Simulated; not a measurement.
# BN: As on a B site

Aim: put As on a B site into a supercell of BN, relax it, and see where its spin, its levels and any extra charge sit.

Program: an electronic-structure code. Level of theory: DFT PBE, scalar-relativistic, plane waves, PAW. These are calculated values, not measurements.

## 1. The structure to begin with

It takes space group P6_3mc (No. 186, hexagonal). The conventional cell has a = 2.554 Å, b = 2.554 Å, c = 4.227 Å, α = 90.00°, β = 90.00°, γ = 120.00°. B (site symmetry 3m) is surrounded by 4 N at 1.57 to 1.58 Å. N (site symmetry 3m) has 4 B at 1.57 to 1.58 Å as nearest neighbours.

As a file:

```
B N
1.0
    -3.83091    2.21178   -4.22685
     3.83091   -2.21178   -4.22685
    -3.83091   -6.63533    4.22686
B N
24 24
Cartesian
  -1.2770 0.7373 -4.2280
  2.5539 -1.4745 -4.2280
  -6.3848 -3.6863 -0.0012
  -2.5539 -5.8981 -0.0012
  0.0000 -5.8981 -0.0012
  -3.8309 -3.6863 -0.0012
  -1.2770 -3.6863 -0.0012
  -1.2770 -3.6863 -4.2280
  -2.5539 -1.4745 -0.0012
  -2.5539 -1.4745 -4.2280
  0.0000 -1.4745 -4.2280
  0.0000 -1.4745 -0.0012
  1.2770 -0.7373 -6.3414
  1.2770 -0.7373 -2.1146
  -3.8309 -5.1608 -2.1146
  -3.8309 -5.1608 2.1123
  -5.1079 -2.9490 -2.1146
  -1.2770 -5.1608 -2.1146
  1.2770 -5.1608 -2.1146
  -2.5539 -2.9490 -2.1146
  0.0000 -2.9490 -2.1146
  -3.8309 -0.7373 -2.1146
  -1.2770 -0.7373 -2.1146
  -1.2770 -0.7373 -6.3414
  -1.2770 0.7373 -5.8108
  -1.2770 0.7373 -1.5839
  -2.5539 -5.8981 2.6429
  -2.5539 -5.8981 -1.5839
  0.0000 -5.8981 -1.5839
  -3.8309 -3.6863 -1.5839
  -1.2770 -3.6863 -1.5839
  -5.1079 -1.4745 -1.5839
  -2.5539 -1.4745 -1.5839
  1.2770 -3.6863 -1.5839
  0.0000 -1.4745 -5.8108
  0.0000 -1.4745 -1.5839
  -2.5539 1.4745 -3.6973
  1.2770 -0.7373 -3.6973
  -3.8309 -5.1608 -3.6973
  -3.8309 -5.1608 0.5295
  -1.2770 -5.1608 0.5295
  -1.2770 -5.1608 -3.6973
  -2.5539 -2.9490 0.5295
  -2.5539 -2.9490 -3.6973
  0.0000 -2.9490 -3.6973
  -3.8309 -0.7373 -3.6973
  -1.2770 -0.7373 -3.6973
  2.5539 -2.9490 -3.6973
```

The runs take a perfect supercell of 48 atoms; the defect goes to fractional position (0.667, 0.334, 0.000).

## 2. The perfect supercell

Contents of input.yaml:

```yaml
crystal:
  lattice:
    - [-3.830909, 2.211777, -4.226855]
    - [3.830909, -2.211777, -4.226855]
    - [-3.830909, -6.63533, 4.226855]
  atoms:
    - { symbol: B, position: [0.666805, 0.333471, 0.0] }
    - { symbol: B, position: [0.166805, 0.833471, 0.0] }
    - { symbol: B, position: [0.833472, 0.000138, 0.833333] }
    - { symbol: B, position: [0.333472, 0.500138, 0.833333] }
    - { symbol: B, position: [0.000138, 0.666804, 0.666667] }
    - { symbol: B, position: [0.500138, 0.166804, 0.666667] }
    - { symbol: B, position: [0.166805, 0.333471, 0.5] }
    - { symbol: B, position: [0.666805, 0.833471, 0.5] }
    - { symbol: B, position: [0.333472, 0.000138, 0.333333] }
    - { symbol: B, position: [0.833472, 0.500138, 0.333333] }
    - { symbol: B, position: [0.500138, 0.666804, 0.166667] }
    - { symbol: B, position: [0.000138, 0.166804, 0.166667] }
    - { symbol: B, position: [0.583471, 0.916805, 0.0] }
    - { symbol: B, position: [0.083471, 0.416805, 0.0] }
    - { symbol: B, position: [0.750138, 0.583472, 0.833333] }
    - { symbol: B, position: [0.250138, 0.083472, 0.833333] }
    - { symbol: B, position: [0.916804, 0.250138, 0.666667] }
    - { symbol: B, position: [0.416804, 0.750138, 0.666667] }
    - { symbol: B, position: [0.083471, 0.916805, 0.5] }
    - { symbol: B, position: [0.583471, 0.416805, 0.5] }
    - { symbol: B, position: [0.250138, 0.583472, 0.333333] }
    - { symbol: B, position: [0.750138, 0.083472, 0.333333] }
    - { symbol: B, position: [0.416804, 0.250138, 0.166667] }
    - { symbol: B, position: [0.916804, 0.750138, 0.166667] }
    - { symbol: "N", position: [0.854029, 0.520695, 0.0] }
    - { symbol: "N", position: [0.354029, 0.020695, 0.0] }
    - { symbol: "N", position: [0.020696, 0.187362, 0.833333] }
    - { symbol: "N", position: [0.520696, 0.687362, 0.833333] }
    - { symbol: "N", position: [0.187362, 0.854028, 0.666667] }
    - { symbol: "N", position: [0.687362, 0.354028, 0.666667] }
    - { symbol: "N", position: [0.354029, 0.520695, 0.5] }
    - { symbol: "N", position: [0.854029, 0.020695, 0.5] }
    - { symbol: "N", position: [0.520696, 0.187362, 0.333333] }
    - { symbol: "N", position: [0.020696, 0.687362, 0.333333] }
    - { symbol: "N", position: [0.687362, 0.854028, 0.166667] }
    - { symbol: "N", position: [0.187362, 0.354028, 0.166667] }
    - { symbol: "N", position: [0.770695, 0.104029, 0.0] }
    - { symbol: "N", position: [0.270695, 0.604029, 0.0] }
    - { symbol: "N", position: [0.937362, 0.770696, 0.833333] }
    - { symbol: "N", position: [0.437362, 0.270696, 0.833333] }
    - { symbol: "N", position: [0.104028, 0.437362, 0.666667] }
    - { symbol: "N", position: [0.604028, 0.937362, 0.666667] }
    - { symbol: "N", position: [0.270695, 0.104029, 0.5] }
    - { symbol: "N", position: [0.770695, 0.604029, 0.5] }
    - { symbol: "N", position: [0.437362, 0.770696, 0.333333] }
    - { symbol: "N", position: [0.937362, 0.270696, 0.333333] }
    - { symbol: "N", position: [0.604028, 0.437362, 0.166667] }
    - { symbol: "N", position: [0.104028, 0.937362, 0.166667] }
basis:
  ecutwfc: 420
  fft_grid_basis: typed
kpoints:
  mp_grid: { grid: [2, 2, 2] }
hamiltonian:
  xc: pbe
  pseudopotentials: { kind: paw }
scf:
  occupations: { method: gaussian, width: 0.05 }
output:
  forces: true
  stress: false
  eigenvalues: true
  bader: false
  write_density: true
  volumetric_format: npy
```

Command:

```
dft run input.yaml --threads 4 --pin off --max-ram 10240MiB --backend cpu --events-out ev --progress --plain --runs-dir out
```

Standard output (excerpt; [...] marks lines left out):

```text
Warning: the atoms were moved onto the symmetric positions of the space group found under crystal.symmetry.tolerance 1.0e-5 (fractional; no operation is sought that the atoms, as they stand in a round, miss by more than twice it, and no atom is moved by as much as it), and the run uses [...]
Warning: RAYON_NUM_THREADS=4 ignored (pool sized by the plan → 4); use --threads N
[...]
Pseudopotentials: kind: paw
Pseudopotential: B, paw, valence charge 3, recommended cutoff 420 eV (normal), B.paw
Pseudopotential: N, paw, valence charge 5, recommended cutoff 420 eV (normal), N.paw
Functional definition: PBE
[...]
Crystal: 48 atoms, lattice volume = 286.517 Å³
Basis set: ecut = 420 eV, 5613 PW (Γ), exchange–correlation on 90×90×120 points (8 copies of the dense FFT grid, shifted against one another)
[...]
SCF iter   1: F=—  HF=-13013.786886 eV  |F-HF|=—  |Δ(HF+E_count)|=         —  Δρ=2.78e-3  dr2=1.16e-2  ethr=1.77e-3  ⟨swp⟩=6.0  Hψ=2978  notcnv=0  defer=90
[...]
SCF iter   6: F=-13013.790987 eV  HF=-13013.790987 eV  |F-HF|=2.12e-9  |Δ(HF+E_count)|=   4.76e-8  Δρ=9.18e-7  dr2=1.62e-9  ethr=2.33e-11  ⟨swp⟩=8.0  Hψ=2033  notcnv=0
[...]
SCF converged after 6 iterations
Free energy (F): -13013.790987 eV
[...]
E sigma→0 (E₀):  -13013.790987 eV
Fermi energy:    13.774957 eV
[...]
--- Forces (eV/Å), atoms counted from 1 ---
  atom   1  B     -0.00120093     0.00069336     0.01582908
  atom   2  B     -0.00120093     0.00069336     0.01582908
  atom   3  B     -0.00120093     0.00069336     0.01582908
  atom   4  B     -0.00120093     0.00069336     0.01582908
  atom   5  B     -0.00120093     0.00069336     0.01582908
  atom   6  B     -0.00120093     0.00069336     0.01582908
  atom   7  B     -0.00120093     0.00069336     0.01582908
  atom   8  B     -0.00120093     0.00069336     0.01582908
[...]
--- Band table (eV; the first three rows and the last of 5) ---
[...]
```

Run time: 5.1 s. Hardware: 4 threads of Arm Neoverse N1, shared host; peak memory 1.2 GiB.

## 3. Relaxing the defect cell


Contents of input.yaml:

```yaml
crystal:
  lattice:
    - [-3.830909, 2.211777, -4.226855]
    - [3.830909, -2.211777, -4.226855]
    - [-3.830909, -6.63533, 4.226855]
  atoms:
    - { symbol: As, position: [0.6748575843, 0.3294498486, 0.0007576603], spin: 0.5 }
    - { symbol: B, position: [0.166805, 0.833471, 0.0] }
    - { symbol: B, position: [0.8296712268, -0.0090387568, 0.8269682424] }
    - { symbol: B, position: [0.3307111042, 0.5105271377, 0.8340244077] }
    - { symbol: B, position: [0.000138, 0.666804, 0.666667] }
    - { symbol: B, position: [0.4962840334, 0.1632732896, 0.6659227798] }
    - { symbol: B, position: [0.166805, 0.333471, 0.5] }
    - { symbol: B, position: [0.666805, 0.833471, 0.5] }
    - { symbol: B, position: [0.333472, 0.000138, 0.333333] }
    - { symbol: B, position: [0.8382365248, 0.5080983167, 0.3347209873] }
    - { symbol: B, position: [0.504921213, 0.6691475095, 0.1699000409] }
    - { symbol: B, position: [-0.0037736124, 0.165177388, 0.1657266773] }
    - { symbol: B, position: [0.5727280276, 0.9082897409, -0.0109631511] }
    - { symbol: B, position: [0.0825374128, 0.4233868208, -0.0017242739] }
    - { symbol: B, position: [0.7463876267, 0.5876524624, 0.8323795682] }
    - { symbol: B, position: [0.2505100767, 0.0774826272, 0.8264574512] }
    - { symbol: B, position: [0.916804, 0.250138, 0.666667] }
    - { symbol: B, position: [0.416804, 0.750138, 0.666667] }
    - { symbol: B, position: [0.083471, 0.916805, 0.5] }
    - { symbol: B, position: [0.583471, 0.416805, 0.5] }
    - { symbol: B, position: [0.250138, 0.583472, 0.333333] }
    - { symbol: B, position: [0.750138, 0.083472, 0.333333] }
    - { symbol: B, position: [0.4140715373, 0.2455469209, 0.1704453513] }
    - { symbol: B, position: [0.9159825792, 0.7558734964, 0.1683950534] }
    - { symbol: "N", position: [0.854129616, 0.5235594058, -0.0025258527], spin: 0.5 }
    - { symbol: "N", position: [0.3536991807, 0.0225721998, -0.0036590859] }
    - { symbol: "N", position: [0.0159262907, 0.1901404344, 0.8288761675] }
    - { symbol: "N", position: [0.5241247889, 0.6840301445, 0.8416756798] }
    - { symbol: "N", position: [0.187362, 0.854028, 0.666667] }
    - { symbol: "N", position: [0.6770166461, 0.3445957665, 0.6584639681] }
    - { symbol: "N", position: [0.354029, 0.520695, 0.5] }
    - { symbol: "N", position: [0.854029, 0.020695, 0.5] }
    - { symbol: "N", position: [0.520696, 0.187362, 0.333333] }
    - { symbol: "N", position: [0.0223105813, 0.6925722369, 0.3384286554] }
    - { symbol: "N", position: [0.687362, 0.854028, 0.166667] }
    - { symbol: "N", position: [0.187362, 0.354028, 0.166667] }
    - { symbol: "N", position: [0.7762216774, 0.1038216277, 0.0012365746], spin: 0.5 }
    - { symbol: "N", position: [0.2689827033, 0.6100225109, 0.0017451085] }
    - { symbol: "N", position: [0.937362, 0.770696, 0.833333] }
    - { symbol: "N", position: [0.4434933209, 0.2619193206, 0.8384394019], spin: 0.5 }
    - { symbol: "N", position: [0.104028, 0.437362, 0.666667] }
    - { symbol: "N", position: [0.6046821769, 0.9390083965, 0.670348714] }
    - { symbol: "N", position: [0.270695, 0.104029, 0.5] }
    - { symbol: "N", position: [0.770695, 0.604029, 0.5] }
    - { symbol: "N", position: [0.437362, 0.770696, 0.333333] }
    - { symbol: "N", position: [0.9428432893, 0.2703398938, 0.3304802279] }
    - { symbol: "N", position: [0.6089190047, 0.4363275744, 0.1676642859], spin: 0.5 }
    - { symbol: "N", position: [0.104028, 0.937362, 0.166667] }
magnetization:
  spin_polarized: true
basis:
  ecutwfc: 420
  fft_grid_basis: typed
kpoints:
  mp_grid: { grid: [2, 2, 2] }
hamiltonian:
  xc: pbe
  pseudopotentials: { kind: paw }
scf:
  occupations: { method: gaussian, width: 0.05 }
output:
  forces: true
  stress: false
  eigenvalues: false
  bader: false
  write_density: false
  volumetric_format: npy
  populations: true
relax:
  adjacent_minimum: "off"
  max_steps: 30
  f_tol: 0.05
```

Command:

```
dft run input.yaml --threads 4 --pin off --max-ram 10240MiB --backend cpu --events-out ev --progress --plain --runs-dir out
```

Standard output:

```text
settings of this run that can trade accuracy for cost: output.eigenvalues: false. Do not mix this run's numbers with those of runs without the same settings; the input reference describes each key
Warning: RAYON_NUM_THREADS=4 ignored (pool sized by the plan → 4); use --threads N
Engine: dft, aarch64-unknown-linux-gnu
Pseudopotentials: kind: paw
Pseudopotential: As, paw, valence charge 15, recommended cutoff 420 eV (normal), As.paw
Pseudopotential: B, paw, valence charge 3, recommended cutoff 420 eV (normal), B.paw
Pseudopotential: N, paw, valence charge 5, recommended cutoff 420 eV (normal), N.paw
Functional definition: PBE
  parameter kappa = 0.804
  parameter beta = 0.06672455060314922
  exchange = pbe_x(kappa = kappa, mu = beta*pi^2/3)
  correlation = pbe_c(beta = beta)
Crystal: 48 atoms, lattice volume = 286.517 Å³
Basis set: ecut = 420 eV, 5613 PW (Γ), exchange–correlation on 90×90×120 points (8 copies of the dense FFT grid, shifted against one another)
Bands: 152, of which v1, the nominal top of the filled ones, is band 102 counted from 1 (101 counted from 0)
Symmetry: 1 space group operations
Space group: P1 (ITA 1), of the structure as read, at distance tolerance 6.6e-5 Å
Magnetic group: BNS 1.1 (UNI 1), of the structure as read, at distance tolerance 6.6e-5 Å
k-points: 8
Non-local potential: As, projectors of the file, l = 0: 2, l = 1: 2, l = 2: 3, l = 3: 1
Non-local potential: B, projectors of the file, l = 0: 2, l = 1: 2, l = 2: 1
Non-local potential: N, projectors of the file, l = 0: 2, l = 1: 2, l = 2: 1
PAW form: soft (Blöchl's): semilocal exchange-correlation on the pseudo side does not see the compensation charge
PAW one-centre angular grid: As, 590 points (default); XC on 64 Gauss nodes
PAW one-centre angular grid: B, 110 points (default); XC on 64 Gauss nodes
PAW one-centre angular grid: N, 110 points (default); XC on 64 Gauss nodes
Initial density: superposition of atomic densities (chi_scale 0.1, normalization cell, long waves kept (reshape's long-wave potential 0.04 eV rms))
Starting moments: Σ|m| = 2.5 μB on 5 of 48 sites
Initial wavefunctions: pseudopotential atomic-orbital guess
Functional: x = pbe(κ = 0.804, μ = 0.2195149727645171), c = pbe(β = 0.06672455060314922)
SCF iter   1: F=—  HF=-17710.615204 eV  |F-HF|=—  |Δ(HF+E_count)|=         —  Δρ=7.96e-2 (↑7.21e-2 ↓7.96e-2)  dr2=5.33e1  dr2_m=7.80e-1  M=0.382 μB ∫|m|=0.514 μB  β_m=0.30  ethr=3.10e-3  ⟨swp⟩=6.0  Hψ=10059  notcnv=0  defer=319
preconditioner: auto → Kerker (q_TF=auto, 2.578 Å⁻¹)  [metal: Δε(μ)=0.014 eV  Ē_g=18.053 eV  σ=0.050 eV  W_gap=0.16  n_scr=86 (ndim 8)  ℏωp=30.6 eV  f_vac=0.000  D(μ)=10.84/eV (n_scr^D=86)]
spin=Collinear: Kerker preconditioning applied to the charge; magnetization (m = ρ↑ − ρ↓) channel mixes plain (no charge-response kernel on spin).
SCF iter   2: F=—  HF=-17700.658532 eV  |F-HF|=—  |Δ(HF+E_count)|=    9.96e0  Δρ=5.28e-2 (↑4.82e-2 ↓5.28e-2)  dr2=2.37e1  dr2_m=4.06e-1  M=0.255 μB ∫|m|=0.371 μB  β_m=0.30  ethr=3.10e-3  ⟨swp⟩=2.0  Hψ=4164  notcnv=0  defer=666
SCF iter   3: F=—  HF=-17694.055625 eV  |F-HF|=—  |Δ(HF+E_count)|=    6.60e0  Δρ=2.29e-2 (↑2.29e-2 ↓2.14e-2)  dr2=3.59e0  dr2_m=2.11e-1  M=0.225 μB ∫|m|=0.305 μB  β_m=0.30  ethr=3.10e-3  ⟨swp⟩=3.4  Hψ=3588  notcnv=0  defer=666
SCF iter   4: F=—  HF=-17693.404743 eV  |F-HF|=—  |Δ(HF+E_count)|=   6.51e-1  Δρ=8.20e-3 (↑8.20e-3 ↓7.15e-3)  dr2=1.65e-1  dr2_m=1.09e-1  M=0.211 μB ∫|m|=0.283 μB  β_m=0.30  ethr=1.76e-3  ⟨swp⟩=4.3  Hψ=4589  notcnv=0  defer=662
SCF iter   5: F=—  HF=-17693.445563 eV  |F-HF|=—  |Δ(HF+E_count)|=   4.08e-2  Δρ=5.95e-3 (↑5.95e-3 ↓5.50e-3)  dr2=1.01e-1  dr2_m=5.77e-2  M=0.222 μB ∫|m|=0.274 μB  β_m=0.30  ethr=8.11e-5  ⟨swp⟩=1.9  Hψ=1837  notcnv=0  defer=662
SCF iter   6: F=—  HF=-17693.484223 eV  |F-HF|=—  |Δ(HF+E_count)|=   3.87e-2  Δρ=3.68e-3 (↑3.21e-3 ↓3.68e-3)  dr2=8.40e-3  dr2_m=2.99e-2  M=0.293 μB ∫|m|=0.317 μB  β_m=0.30  ethr=4.95e-5  ⟨swp⟩=2.8  Hψ=3559  notcnv=0  defer=662
[... 116 lines left out ...]
    - { symbol: B, position: [0.08061545822888602, 0.917400486753798, 0.4982462394530393] }
    - { symbol: B, position: [0.5821043117891962, 0.41703466684801727, 0.49975924123072313] }
    - { symbol: B, position: [0.24277057154426637, 0.583838081887454, 0.3324857264368078] }
    - { symbol: B, position: [0.7460652744249092, 0.08217473934102529, 0.33252525754469914] }
    - { symbol: B, position: [0.40606998496149904, 0.2554178027737149, 0.17499102947197853] }
    - { symbol: B, position: [0.923629091613911, 0.76042411505076, 0.1665832919631815] }
    - { symbol: N, position: [0.8819367111536263, 0.5601525200538298, -0.010589826627697349] }
    - { symbol: N, position: [0.35924096678141937, 0.024516973311977747, -7.02385621535323e-5] }
    - { symbol: N, position: [0.0198337374263014, 0.18866544838839422, 0.8318454124563105] }
    - { symbol: N, position: [0.5162081354228305, 0.6788578641572817, 0.8258542265381711] }
    - { symbol: N, position: [0.18778549924883217, 0.8534411795581509, 0.6632098630679802] }
    - { symbol: N, position: [0.6869689169207218, 0.3532853403371551, 0.6645255891936267] }
    - { symbol: N, position: [0.3504255367688115, 0.5194027028939183, 0.49732586446901494] }
    - { symbol: N, position: [0.8515785494360453, 0.019745242589294137, 0.49919023898763526] }
    - { symbol: N, position: [0.5179440017957782, 0.18616197560575368, 0.33596391251772323] }
    - { symbol: N, position: [0.01451217273323302, 0.6868625940219854, 0.3311398905538149] }
    - { symbol: N, position: [0.6853603966582817, 0.8494606210515854, 0.16799952672937368] }
    - { symbol: N, position: [0.17393097730152385, 0.35339658222671777, 0.16323069819582647] }
    - { symbol: N, position: [0.78809400750247, 0.03451180820848776, -0.009918956446267113] }
    - { symbol: N, position: [0.2782270068150716, 0.6063767937160759, -0.0008283402297124542] }
    - { symbol: N, position: [0.9480017038275892, 0.7687974980284041, 0.8230290054499054] }
    - { symbol: N, position: [0.42507991518611843, 0.2662778920569866, 0.8228365809715337] }
    - { symbol: N, position: [0.10218007071615375, 0.4352502715568842, 0.6632620752013486] }
    - { symbol: N, position: [0.603529598117058, 0.9369518222787259, 0.6660025339379518] }
    - { symbol: N, position: [0.2672867705711115, 0.10596123952091563, 0.4998072060371275] }
    - { symbol: N, position: [0.7721270853473814, 0.6073049843740411, 0.5054102744014611] }
    - { symbol: N, position: [0.4297968231486118, 0.779842786901144, 0.33879493091078333] }
    - { symbol: N, position: [0.9301628436181315, 0.2679445409602653, 0.3311440833391099] }
    - { symbol: N, position: [0.5727427650875245, 0.4619939881613424, 0.2037869998795982] }
    - { symbol: N, position: [0.11553959048872786, 0.9420150718642484, 0.17212102405643917] }
--- Löwdin populations: 48 sites ---
  site symbol       q [e]    m [muB]
     0     As     13.8713     0.0000
     1      B      2.6673    -0.0000
     2      B      2.7136    -0.0000
     3      B      2.6981     0.0000
     4      B      2.7014    -0.0000
     5      B      2.6937    -0.0000
     6      B      2.6822     0.0000
     7      B      2.6792    -0.0000
     8      B      2.7039    -0.0000
     9      B      2.7200     0.0000
    10      B      2.7130    -0.0000
    11      B      2.7271     0.0000
    12      B      2.7113    -0.0000
    13      B      2.7063     0.0000
    14      B      2.6956    -0.0000
    15      B      2.6916     0.0000
    16      B      2.6843    -0.0000
    17      B      2.6820    -0.0000
    18      B      2.6836     0.0000
    19      B      2.6786    -0.0000
    20      B      2.6798    -0.0000
    21      B      2.6819    -0.0000
    22      B      2.7109    -0.0000
    23      B      2.7022     0.0000
    24      N      5.3746    -0.0000
    25      N      5.3312     0.0000
    26      N      5.2969     0.0000
    27      N      5.2892     0.0000
    28      N      5.2885     0.0000
    29      N      5.2901    -0.0000
    30      N      5.2898     0.0000
    31      N      5.2894     0.0000
    32      N      5.2893     0.0000
    33      N      5.2873     0.0000
    34      N      5.2989     0.0000
    35      N      5.2866     0.0000
    36      N      5.3922    -0.0000
    37      N      5.2924    -0.0000
    38      N      5.2759     0.0000
    39      N      5.3569    -0.0000
    40      N      5.2884    -0.0000
    41      N      5.2914     0.0000
    42      N      5.2859     0.0000
    43      N      5.2821     0.0000
    44      N      5.2821     0.0000
    45      N      5.2950     0.0000
    46      N      5.3866     0.0000
    47      N      5.2817     0.0000
  spilling = 0.003915 (of n_electrons = 204.000000)
settings of this run that can trade accuracy for cost: output.eigenvalues: false. Do not mix this run's numbers with those of runs without the same settings; the input reference describes each key
```

It took 4.1 min on 4 threads of Arm Neoverse N1, shared host; peak memory 1.6 GiB.

```tsv
step	energy from step 1 (eV)	largest force component (eV/Å)
1	0.000	11.761
2	-4.312	5.098
3	-7.278	3.508
4	-7.786	3.224
5	-8.340	1.666
6	-8.541	1.614
7	-8.512	0.873
8	-8.656	0.287
9	-8.663	0.126
10	-8.664	0.087
11	-8.664	0.034
```

[end of part 1 of 3]
